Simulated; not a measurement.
Program: an electronic-structure code.

input.yaml

```yaml
accuracy: low
crystal:
  lattice:
    - [3.732051, 2.154701, 5.890993]
    - [-3.732051, 2.154701, 5.890993]
    - [0.0, -4.309401, 5.890993]
  atoms:
    - { symbol: K, position: [0.0, 0.0, 0.0] }
    - { symbol: Fe, position: [0.5, 0.0, 0.0], spin: 2.5 }
    - { symbol: Fe, position: [0.0, 0.5, 0.0], spin: 2.5 }
    - { symbol: Fe, position: [0.0, 0.0, 0.5], spin: 2.5 }
    - { symbol: H, position: [0.306, 0.306, 0.727] }
    - { symbol: H, position: [0.727, 0.306, 0.306] }
    - { symbol: H, position: [0.306, 0.727, 0.306] }
    - { symbol: H, position: [0.273, 0.694, 0.694] }
    - { symbol: H, position: [0.694, 0.694, 0.273] }
    - { symbol: H, position: [0.694, 0.273, 0.694] }
    - { symbol: Se, position: [0.31151, 0.31151, 0.31151] }
    - { symbol: Se, position: [0.68849, 0.68849, 0.68849] }
    - { symbol: O, position: [0.4036, 0.4036, 0.4036] }
    - { symbol: O, position: [0.5964, 0.5964, 0.5964] }
    - { symbol: O, position: [0.5202, 0.1587, 0.1587] }
    - { symbol: O, position: [0.1587, 0.5202, 0.1587] }
    - { symbol: O, position: [0.1587, 0.1587, 0.5202] }
    - { symbol: O, position: [0.8413, 0.8413, 0.4798] }
    - { symbol: O, position: [0.8413, 0.4798, 0.8413] }
    - { symbol: O, position: [0.4798, 0.8413, 0.8413] }
    - { symbol: O, position: [0.2645, 0.2645, 0.8871] }
    - { symbol: O, position: [0.8871, 0.2645, 0.2645] }
    - { symbol: O, position: [0.2645, 0.8871, 0.2645] }
    - { symbol: O, position: [0.1129, 0.7355, 0.7355] }
    - { symbol: O, position: [0.7355, 0.7355, 0.1129] }
    - { symbol: O, position: [0.7355, 0.1129, 0.7355] }
magnetization:
  spin_polarized: true
basis:
  ecutwfc: 420.0
kpoints:
  mp_grid: { grid: [2, 2, 2] }
hamiltonian:
  xc: pbesol
scf:
  occupations: { method: fermi_dirac, width: 0.05 }
  lower_state_search: "off"
md:
  timestep: 0.5
  n_steps: 400
  ensemble: npt_langevin
  temperature: 1500.0
  initial_velocities: maxwell_boltzmann
  seed: 219572
  friction: 0.005
  pressure: 0.0
  fix_cell: [angles]
```

Run as:

```bash
$ dft run input.yaml --threads 4 --pin off --max-ram 10240MiB --backend cpu --events-out ev --progress --plain --runs-dir out
```

Problem. What happens?

Solution. The program refused the input.

```
Error: invalid value for `md.fix_cell`: [angles] moves the lengths of a cell of three orthogonal vectors, or of a hexagonal pair and its axis, to one part in 10,000 — type the conventional cell (crystal.reduce_to_primitive: false), its vectors to more digits where they are rounded, or move the angles too (md.fix_cell: [])
```

Timing: the PBEsol dynamics run behind this (26 atoms in its input) lasted 0.11 s of wall time on 4 threads of Arm Neoverse V1, with a peak memory of 0.1 GiB. The host was shared, and the program was a development build.
